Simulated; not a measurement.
# As2S: what a guessed cell relaxes into, part 3 of 3

The task: take a trial cell of As2S to zero force and stress.

DFT PBE, scalar-relativistic, plane waves, PAW.

## (4) Final relaxation

The end of the coarse run is made exact in the group found at a tolerance of 0.06 Å and reduced to its primitive cell.

Input file input.yaml:

```yaml
crystal:
  lattice:
    - [3.8205689383, 0.0, 0.0]
    - [-1.9102844692, 3.3087097575, 0.0]
    - [0.0, 0.0, 4.6325543397]
  atoms:
    - { symbol: As, position: [0.3333333333, 0.6666666667, 0.3444168334] }
    - { symbol: As, position: [0.6666666667, 0.3333333333, 0.6555831666] }
    - { symbol: S, position: [0.0, 0.0, 0.0] }
basis:
  ecutwfc: 420
kpoints:
  mp_grid: { grid: [12, 12, 10] }
hamiltonian:
  xc: pbe
scf:
  occupations: { method: gaussian, width: 0.1 }
output:
  forces: true
  stress: true
  eigenvalues: true
relax:
  adjacent_minimum: "off"
  f_tol: 0.01
  max_steps: 80
  cell: { stress_tol: 0.05 }
```

Run with:

```
$ dft run input.yaml --threads 1 --pin off --max-ram 2560MiB --backend cpu --events-out ev --progress --plain --runs-dir out
```

The program printed:

```text
Warning: RAYON_NUM_THREADS=1 ignored (pool sized by the plan → 1); use --threads N
Engine: dft, x86_64-unknown-linux-gnu
Pseudopotentials: kind: paw
Pseudopotential: As, paw, valence charge 15, recommended cutoff 420 eV (normal), As.paw
Pseudopotential: S, paw, valence charge 6, recommended cutoff 420 eV (normal), S.paw
Functional definition: PBE
  parameter kappa = 0.804
  parameter beta = 0.06672455060314922
  exchange = pbe_x(kappa = kappa, mu = beta*pi^2/3)
  correlation = pbe_c(beta = beta)
Crystal: 3 atoms, lattice volume = 58.561 Å³
Basis set: ecut = 420 eV, 1143 PW (Γ), exchange–correlation on 54×54×64 points (8 copies of the dense FFT grid, shifted against one another)
Bands: 22, of which v1, the nominal top of the filled ones, is band 18 counted from 1 (17 counted from 0)
Symmetry: 12 space group operations
Space group: P-3m1 (ITA 164), of the structure as read, at distance tolerance 3.9e-5 Å
k-points: 162 of 1440
Non-local potential: As, projectors of the file, l = 0: 2, l = 1: 2, l = 2: 3, l = 3: 1
Non-local potential: S, projectors of the file, l = 0: 2, l = 1: 2, l = 2: 2
PAW form: soft (Blöchl's): semilocal exchange-correlation on the pseudo side does not see the compensation charge
PAW one-centre angular grid: As, 590 points (default); XC on 64 Gauss nodes
PAW one-centre angular grid: S, 110 points (default); XC on 64 Gauss nodes
Initial density: superposition of atomic densities (neutral atoms: chi_scale 0, normalization atom), corrected by the library's trained network
Initial wavefunctions: pseudopotential atomic-orbital guess
Functional: x = pbe(κ = 0.804, μ = 0.2195149727645171), c = pbe(β = 0.06672455060314922)
SCF iter   1: F=—  HF=-10613.824621 eV  |F-HF|=—  |Δ(HF+E_count)|=         —  Δρ=2.34e-3  dr2=5.49e-3  ethr=1.77e-3  ⟨swp⟩=5.2  Hψ=15663  notcnv=0
preconditioner: auto → Kerker (q_TF=auto, 2.516 Å⁻¹)  [metal: Δε(μ)=0.011 eV  Ē_g=9.336 eV  σ=0.100 eV  W_gap=0.06  n_scr=20 (ndim 8)  ℏωp=19.4 eV  f_vac=0.001  D(μ)=1.44/eV (n_scr^D=8)]
SCF iter   2: F=—  HF=-10613.823495 eV  |F-HF|=—  |Δ(HF+E_count)|=   1.13e-3  Δρ=1.34e-3  dr2=1.82e-3  ethr=1.52e-5  ⟨swp⟩=1.4  Hψ=4928  notcnv=0
SCF iter   3: F=—  HF=-10613.823338 eV  |F-HF|=—  |Δ(HF+E_count)|=   1.57e-4  Δρ=3.99e-4  dr2=2.06e-4  ethr=5.05e-6  ⟨swp⟩=2.9  Hψ=6536  notcnv=0
SCF iter   4: F=—  HF=-10613.823231 eV  |F-HF|=—  |Δ(HF+E_count)|=   1.07e-4  Δρ=2.37e-4  dr2=5.14e-5  ethr=5.73e-7  ⟨swp⟩=2.0  Hψ=6470  notcnv=0
SCF iter   5: F=—  HF=-10613.823263 eV  |F-HF|=—  |Δ(HF+E_count)|=   3.24e-5  Δρ=6.10e-5  dr2=2.37e-6  ethr=1.43e-7  ⟨swp⟩=3.0  Hψ=6565  notcnv=0
SCF iter   6: F=—  HF=-10613.823264 eV  |F-HF|=—  |Δ(HF+E_count)|=   6.09e-7  Δρ=2.02e-5  dr2=3.31e-7  ethr=6.59e-9  ⟨swp⟩=2.0  Hψ=6480  notcnv=0
SCF iter   7: F=-10613.823264 eV  HF=-10613.823264 eV  |F-HF|=1.58e-8  |Δ(HF+E_count)|=   3.53e-8  Δρ=6.85e-6  dr2=4.73e-8  ethr=2.78e-10  ⟨swp⟩=5.1  Hψ=15937  notcnv=0
SCF 1 converged in 7 iterations: F = -10613.823264 eV  dr2 = 4.73e-8
relax step   1: F+E_penalty+E_count = -10613.82326394 eV  Δ(F+E_penalty+E_count) = +0.000e0 eV  max|allowed force component| = 2.071e-1 eV/Å  Δτ_max = 0.0000 Å  P = -0.088 GPa  Ω = 58.561 Å³  (7 SCF iters, dr2 threshold 1.00e-7 eV, accepted)
Crystal: 3 atoms, lattice volume = 58.647 Å³
Initial density: handed on by an earlier stage of this run
Initial wavefunctions: those handed on with the density
iter 1 solved again at ethr=4.93e-6 eV; its pass at ethr=3.10e-3 eV (dr2=1.78e-3 eV) is discarded
SCF iter   1: F=—  HF=-10613.831932 eV  |F-HF|=—  |Δ(HF+E_count)|=         —  Δρ=1.56e-3  dr2=1.87e-3  ethr=4.93e-6  ⟨swp⟩=1.2  Hψ=19236  notcnv=0
preconditioner: auto → Kerker (q_TF=auto, 2.515 Å⁻¹)  [metal: Δε(μ)=0.012 eV  Ē_g=9.349 eV  σ=0.100 eV  W_gap=0.07  n_scr=20 (ndim 8)  ℏωp=19.4 eV  f_vac=0.000  D(μ)=1.46/eV (n_scr^D=8)]
SCF iter   2: F=—  HF=-10613.831623 eV  |F-HF|=—  |Δ(HF+E_count)|=   3.09e-4  Δρ=7.88e-4  dr2=3.98e-4  ethr=4.93e-6  ⟨swp⟩=1.3  Hψ=3684  notcnv=0
SCF iter   3: F=—  HF=-10613.831570 eV  |F-HF|=—  |Δ(HF+E_count)|=   5.31e-5  Δρ=2.06e-4  dr2=3.27e-5  ethr=1.11e-6  ⟨swp⟩=1.9  Hψ=4333  notcnv=0
SCF iter   4: F=—  HF=-10613.831590 eV  |F-HF|=—  |Δ(HF+E_count)|=   2.01e-5  Δρ=7.05e-5  dr2=5.39e-6  ethr=9.10e-8  ⟨swp⟩=2.0  Hψ=6387  notcnv=0
SCF iter   5: F=—  HF=-10613.831588 eV  |F-HF|=—  |Δ(HF+E_count)|=   1.30e-6  Δρ=3.86e-5  dr2=1.62e-6  ethr=1.50e-8  ⟨swp⟩=2.3  Hψ=5924  notcnv=0
SCF iter   6: F=-10613.831588 eV  HF=-10613.831588 eV  |F-HF|=2.87e-8  |Δ(HF+E_count)|=   1.55e-7  Δρ=1.01e-5  dr2=8.48e-8  ethr=8.33e-10  ⟨swp⟩=3.0  Hψ=13863  notcnv=0
SCF 2 converged in 6 iterations: F = -10613.831588 eV  dr2 = 8.48e-8
relax step   2: F+E_penalty+E_count = -10613.83158844 eV  Δ(F+E_penalty+E_count) = -8.324e-3 eV  max|allowed force component| = 3.215e-4 eV/Å  Δτ_max = 0.0221 Å  P = +0.083 GPa  Ω = 58.647 Å³  energy of the carried Pulay correction = -1.031e-5 eV  (6 SCF iters, dr2 threshold 3.00e-7 eV, accepted)
Crystal: 3 atoms, lattice volume = 58.754 Å³
iter 1 solved again at ethr=1.75e-7 eV; its pass at ethr=3.10e-3 eV (dr2=6.31e-5 eV) is discarded
SCF iter   1: F=—  HF=-10613.832200 eV  |F-HF|=—  |Δ(HF+E_count)|=         —  Δρ=4.41e-4  dr2=9.05e-5  ethr=1.75e-7  ⟨swp⟩=3.0  Hψ=21588  notcnv=0
preconditioner: auto → Kerker (q_TF=auto, 2.514 Å⁻¹)  [metal: Δε(μ)=0.005 eV  Ē_g=9.335 eV  σ=0.100 eV  W_gap=0.03  n_scr=20 (ndim 8)  ℏωp=19.4 eV  f_vac=0.000  D(μ)=1.47/eV (n_scr^D=8)]
SCF iter   2: F=—  HF=-10613.832197 eV  |F-HF|=—  |Δ(HF+E_count)|=   2.89e-6  Δρ=2.44e-4  dr2=2.61e-5  ethr=1.75e-7  ⟨swp⟩=1.1  Hψ=3573  notcnv=0
SCF iter   3: F=—  HF=-10613.832194 eV  |F-HF|=—  |Δ(HF+E_count)|=   3.17e-6  Δρ=4.16e-5  dr2=1.04e-6  ethr=7.26e-8  ⟨swp⟩=2.3  Hψ=5265  notcnv=0
SCF iter   4: F=-10613.832194 eV  HF=-10613.832194 eV  |F-HF|=4.79e-8  |Δ(HF+E_count)|=   5.88e-8  Δρ=1.89e-5  dr2=1.86e-7  ethr=8.33e-10  ⟨swp⟩=5.0  Hψ=16290  notcnv=0
SCF 3 converged in 4 iterations: F = -10613.832194 eV  dr2 = 1.86e-7
relax step   3: F+E_penalty+E_count = -10613.83219440 eV  Δ(F+E_penalty+E_count) = -6.060e-4 eV  max|allowed force component| = 9.617e-4 eV/Å  Δτ_max = 0.0013 Å  P = -0.025 GPa  Ω = 58.754 Å³  energy of the carried Pulay correction = -2.296e-5 eV  (4 SCF iters, dr2 threshold 3.00e-7 eV, accepted)
Crystal: 3 atoms, lattice volume = 58.729 Å³
iter 1 solved again at ethr=3.38e-9 eV; its pass at ethr=3.10e-3 eV (dr2=1.22e-6 eV) is discarded
SCF iter   1: F=—  HF=-10613.832202 eV  |F-HF|=—  |Δ(HF+E_count)|=         —  Δρ=6.18e-5  dr2=1.65e-6  ethr=3.38e-9  ⟨swp⟩=3.0  Hψ=21073  notcnv=0
preconditioner: auto → Kerker (q_TF=auto, 2.515 Å⁻¹)  [metal: Δε(μ)=0.009 eV  Ē_g=9.337 eV  σ=0.100 eV  W_gap=0.05  n_scr=20 (ndim 8)  ℏωp=19.4 eV  f_vac=0.000  D(μ)=1.47/eV (n_scr^D=8)]
SCF iter   2: F=—  HF=-10613.832213 eV  |F-HF|=—  |Δ(HF+E_count)|=   1.16e-5  Δρ=3.21e-5  dr2=3.59e-7  ethr=3.38e-9  ⟨swp⟩=2.6  Hψ=6579  notcnv=0
SCF iter   3: F=—  HF=-10613.832213 eV  |F-HF|=—  |Δ(HF+E_count)|=   5.69e-8  Δρ=7.69e-6  dr2=2.47e-8  ethr=9.97e-10  ⟨swp⟩=2.2  Hψ=4938  notcnv=0
SCF iter   4: F=-10613.832213 eV  HF=-10613.832213 eV  |F-HF|=5.64e-11  |Δ(HF+E_count)|=   6.65e-9  Δρ=1.80e-6  dr2=1.78e-9  ethr=3.89e-11  ⟨swp⟩=4.0  Hψ=13035  notcnv=0
SCF 4 converged in 4 iterations: F = -10613.832213 eV  dr2 = 1.78e-9
relax step   4: F+E_penalty+E_count = -10613.83221313 eV  Δ(F+E_penalty+E_count) = -1.873e-5 eV  max|allowed force component| = 1.798e-5 eV/Å  Δτ_max = 0.0001 Å  P = +0.006 GPa  Ω = 58.729 Å³  energy of the carried Pulay correction = -1.997e-5 eV  (4 SCF iters, dr2 threshold 1.40e-8 eV, accepted)
Initial wavefunctions: pseudopotential atomic-orbital guess (no wavefunctions were taken with the density)
iter 1 solved again at ethr=1.91e-8 eV; its pass at ethr=3.10e-3 eV (dr2=6.86e-6 eV) is discarded
SCF iter   1: F=—  HF=-10613.832229 eV  |F-HF|=—  |Δ(HF+E_count)|=         —  Δρ=1.58e-5  dr2=8.68e-9  ethr=1.91e-8  ⟨swp⟩=3.0  Hψ=24117  notcnv=0
SCF iter   2: F=—  HF=-10613.832242 eV  |F-HF|=—  |Δ(HF+E_count)|=   1.29e-5  Δρ=8.23e-6  dr2=3.25e-9  ethr=2.41e-11  ⟨swp⟩=2.1  Hψ=6517  notcnv=0
SCF iter   3: F=—  HF=-10613.832242 eV  |F-HF|=—  |Δ(HF+E_count)|=   2.39e-7  Δρ=1.69e-6  dr2=3.10e-10  ethr=9.03e-12  ⟨swp⟩=2.2  Hψ=5653  notcnv=0
SCF iter   4: F=—  HF=-10613.832242 eV  |F-HF|=—  |Δ(HF+E_count)|=   9.13e-9  Δρ=3.49e-7  dr2=6.78e-11  ethr=1.00e-12  ⟨swp⟩=2.0  Hψ=6490  notcnv=0
SCF iter   5: F=-10613.832242 eV  HF=-10613.832242 eV  |F-HF|=1.82e-12  |Δ(HF+E_count)|=  1.29e-10  Δρ=1.16e-7  dr2=1.45e-11  ethr=1.00e-12  ⟨swp⟩=5.0  Hψ=13978  notcnv=0
SCF 5 converged in 5 iterations: F = -10613.832242 eV  dr2 = 1.45e-11
relax step   5: F+E_penalty+E_count = -10613.83224229 eV  Δ(F+E_penalty+E_count) = -2.917e-5 eV  max|allowed force component| = 2.785e-5 eV/Å  Δτ_max = 0.0000 Å  P = +0.006 GPa  Ω = 58.729 Å³  stress off target by 8.19e-3 GPa  SCF on the basis re-selected at this cell (its energy is not comparable with the rows above)  (5 SCF iters)
basis re-selected at this cell: Δ(F+E_penalty+E_count) = -2.917e-5 eV, ΔP = +0.000 GPa vs the last step (what re-selecting the basis moved, of the pressure what is left beyond the Pulay correction that the steps carried, after the strain that the cell walked since its last selection, with what the two solves' SCF thresholds leave and, on support functions, any second-order correction that the steps lacked; it is no measure of the basis error at this ecutwfc). This SCF's stress stands 8.19e-3 GPa from its target on what of the cell is left free (relax.cell.stress_tol is 5.00e-2 GPa) and its largest allowed force component is 2.79e-5 eV/Å (relax.f_tol is 1.00e-2 eV/Å): within both
SCF converged after 5 iterations
Free energy (F): -10613.832242 eV
Harris-Foulkes:  -10613.832242 eV  (|F-HF|=1.82e-12)
Internal energy: -10613.824902 eV  (E = F + TS)
E sigma→0 (E₀):  -10613.828572 eV
Entropy (-TS):   -0.007340 eV (-2.447 meV/atom)
Fermi energy:    10.032338 eV
--- Per-component energies (eV) ---
  E_band       = -458.322601
  E_kinetic    = 309.184312
  E_local      = -3604.160621  (includes V_loc(G=0)·N_el)
  E_nonlocal   = -1311.993033
  E_hartree    = 1966.418209
  E_xc         = -254.616915
  E_vxc        = -244.707014  (∫ρ·V_xc dr)
  E_paw        = -4269.646936  (= ΣΔE_a)
  E_vpaw       = 460.517379  (= ΣTr[D̂ρ^β])
  E_aug_tail   = 0.000019  (compensation charges beyond the density's cutoff)
  E_ewald      = -3449.009938
  E_smearing   = -0.007340  (= −TS)
  E_closure    = 0.000000  (closes the sum)
  Σ components = -10613.832242   (vs F -10613.832242, Δ=0.00e0)
--- Forces (eV/Å), atoms counted from 1 ---
  atom   1  As     0.00000000     0.00000000    -0.00002785
  atom   2  As    -0.00000000    -0.00000000     0.00002785
  atom   3  S     -0.00000000    -0.00000000     0.00000000
  max |Σ_I F_I| component: 2.31e-18 eV/Å
--- Stress (GPa, compression-positive) ---
        0.004614       0.000000      -0.000000
        0.000000       0.004614       0.000000
       -0.000000       0.000000       0.008191
  P = ⅓ Tr σ = 0.0058 GPa (0.058 kbar)
--- Band table (eV; the first three rows and the last of 162) ---
  k-point 0: bands = ["-25.9978", "-25.9978", "-25.9733", "-25.9616", "-25.9616", "-25.9367", "-25.9198", "-25.9198", "-25.8951", "-25.8951", "-5.2624", "-0.9755", "1.2256", "7.6234", "7.6234", "8.6045", "8.6045", "8.7774", "9.5622", "13.0580", "13.4816", "13.4816"]
  k-point 1: bands = ["-25.9978", "-25.9978", "-25.9734", "-25.9616", "-25.9616", "-25.9366", "-25.9197", "-25.9197", "-25.8951", "-25.8951", "-5.2072", "-1.2977", "1.5783", "7.6150", "7.6150", "8.6271", "8.6757", "8.6757", "9.6967", "12.9471", "13.2480", "13.2480"]
  k-point 2: bands = ["-25.9978", "-25.9978", "-25.9734", "-25.9617", "-25.9617", "-25.9365", "-25.9197", "-25.9197", "-25.8950", "-25.8950", "-5.0428", "-1.9455", "2.3052", "7.5982", "7.5982", "8.2885", "8.8740", "8.8740", "9.9919", "12.6549", "12.6986", "12.6986"]
  k-point 161: bands = ["-25.9944", "-25.9632", "-25.9632", "-25.9504", "-25.9450", "-25.9450", "-25.9323", "-25.9323", "-25.9318", "-25.8965", "-2.6786", "-0.7230", "-0.7230", "3.8201", "4.1602", "4.1602", "10.5524", "11.5158", "11.5158", "13.3835", "13.5701", "13.5701"]
--- Relaxed structure (4 steps of the walk, 4 accepted, 1 SCFs on fresh bases) ---
  F+E_penalty+E_count = -10613.83224229 eV   max|allowed force component| = 2.785e-5 eV/Å   (the final SCF, on the basis selected at the relaxed cell)
  cell:  # Å, volume = 58.7287 Å³
    - [3.787005099271851, 2.8613921051196e-11, 5.846537476858702e-18]
    - [-1.8935025496607059, 3.2796426202163267, -4.3849031076408476e-18]
    - [7.089101910737681e-18, -2.046447448176068e-18, 4.728549780233286]
  atoms:
    - { symbol: As, position: [0.3333333333333333, 0.6666666666666666, 0.3494566687376735] }
    - { symbol: As, position: [0.6666666666666666, 0.33333333333333337, 0.6505433312623268] }
    - { symbol: S, position: [-1.440412259703817e-35, 1.3624788174062989e-34, 2.496424720606222e-19] }
```

Wall time 14 s (1 thread of AMD EPYC 9R45 (Zen 5), shared host); peak memory 0.53 GiB.

Step by step:

| step | E - E(step 1) (eV/cell) | largest force component (eV/Å) | pressure (GPa) | volume (Å³) |
| --- | --- | --- | --- | --- |
| 1 | 0.0000 | 0.2071 | -0.09 | 58.56 |
| 2 | -0.0083 | 0.0003 | 0.08 | 58.65 |
| 3 | -0.0089 | 0.0010 | -0.02 | 58.75 |
| 4 | -0.0089 | 0.0000 | 0.01 | 58.73 |
| 5 | -0.0090 | 0.0000 | 0.01 | 58.73 |

Step 1 is the start. Step 5 repeats the geometry before it on a plane-wave basis chosen anew for that cell, so its energy need not be comparable with the rows above.

|  | before | after | change |
| --- | --- | --- | --- |
| a (Å) | 3.821 | 3.787 | -0.9 % |
| b (Å) | 3.821 | 3.787 | -0.9 % |
| c (Å) | 4.633 | 4.729 | +2.1 % |
| volume (Å³/atom) | 19.52 | 19.58 | +0.3 % |
| shortest distance (Å) | 2.635 | 2.609 | -1.0 % |
| space group (0.01 Å) | P-3m1 | P-3m1 | same |

The run keeps the 12 symmetry operations of the start, so it could not have lowered the symmetry.

## (5) Changed: occupations.method methfessel_paxton, occupations.width 0.05

input.yaml: that of step 4 with these lines changed.

```diff
@@ -16,7 +16,7 @@
 scf:
-  occupations: { method: gaussian, width: 0.1 }
+  occupations: { method: methfessel_paxton, width: 0.05 }
 output:
   forces: true
+  eigenvalues: true
   stress: true
-  eigenvalues: true
 relax:
```

Run with:

```
$ dft run input.yaml --threads 1 --pin off --max-ram 2560MiB --backend cpu --events-out ev --progress --plain --runs-dir out
```

The program printed (excerpt; [...] marks lines left out):

```text
Warning: RAYON_NUM_THREADS=1 ignored (pool sized by the plan → 1); use --threads N
[...]
[... 4 set-up lines as earlier in the session ...]
[...]
Crystal: 3 atoms, lattice volume = 58.561 Å³
[...]
  cell:  # Å, volume = 58.7663 Å³
    - [3.7846770772002536, 2.859633108118611e-11, 6.483870988525834e-18]
    - [-1.8923385386248919, 3.277626493961761, -4.862903241390856e-18]
    - [7.861887894445124e-18, -2.2695315460290098e-18, 4.737400665525576]
  atoms:
    - { symbol: As, position: [0.3333333333333333, 0.6666666666666667, 0.349664055021774] }
    - { symbol: As, position: [0.6666666666666665, 0.33333333333333337, 0.650335944978226] }
    - { symbol: S, position: [-4.339310806034885e-38, 6.467542689703185e-35, -3.120530900757777e-20] }
```

Run time: 15 s. Hardware: 1 thread of AMD EPYC 9R45 (Zen 5), shared host; peak memory 0.53 GiB.

| run | ending | energy change | pressure (GPa) | gap (eV) | force (eV/Å) | cycles | time |
| --- | --- | --- | --- | --- | --- | --- | --- |
| step 4 | converged | 0 | 0.0 | 0.00 | 0.00 | - | 14 s |
| variant | converged | +0.1 meV/atom (σ→0) | 0.0 | 0.00 | 0.00 | 28 | 15 s |

Changing the smearing hardly moves the energy: +0.1 meV/atom.

## (6) Results

This closing draws on all 3 parts. Changes of volume or cell count from the first structure of part 1.

```
                              quantity                                                                       value
symmetry at the end (tolerance 0.05 Å)                                                 space group P-3m1 (No. 164)
                     conventional cell  a = 3.787 Å, b = 3.787 Å, c = 4.729 Å, α = 90.00°, β = 90.00°, γ = 120.00°
                                volume                                                               19.58 Å³/atom
              energy over the elements                                                               +0.17 eV/atom
                       gap on the mesh                                                                none (metal)
```

**Reading.** The space group P-3m1 (No. 164) is kept, and the volume per atom shrinks by 21.0 % from the first guess. With a positive formation energy it can't be a ground state. No finished test with a distortion of lower symmetry is shown, so the end may be a saddle point.
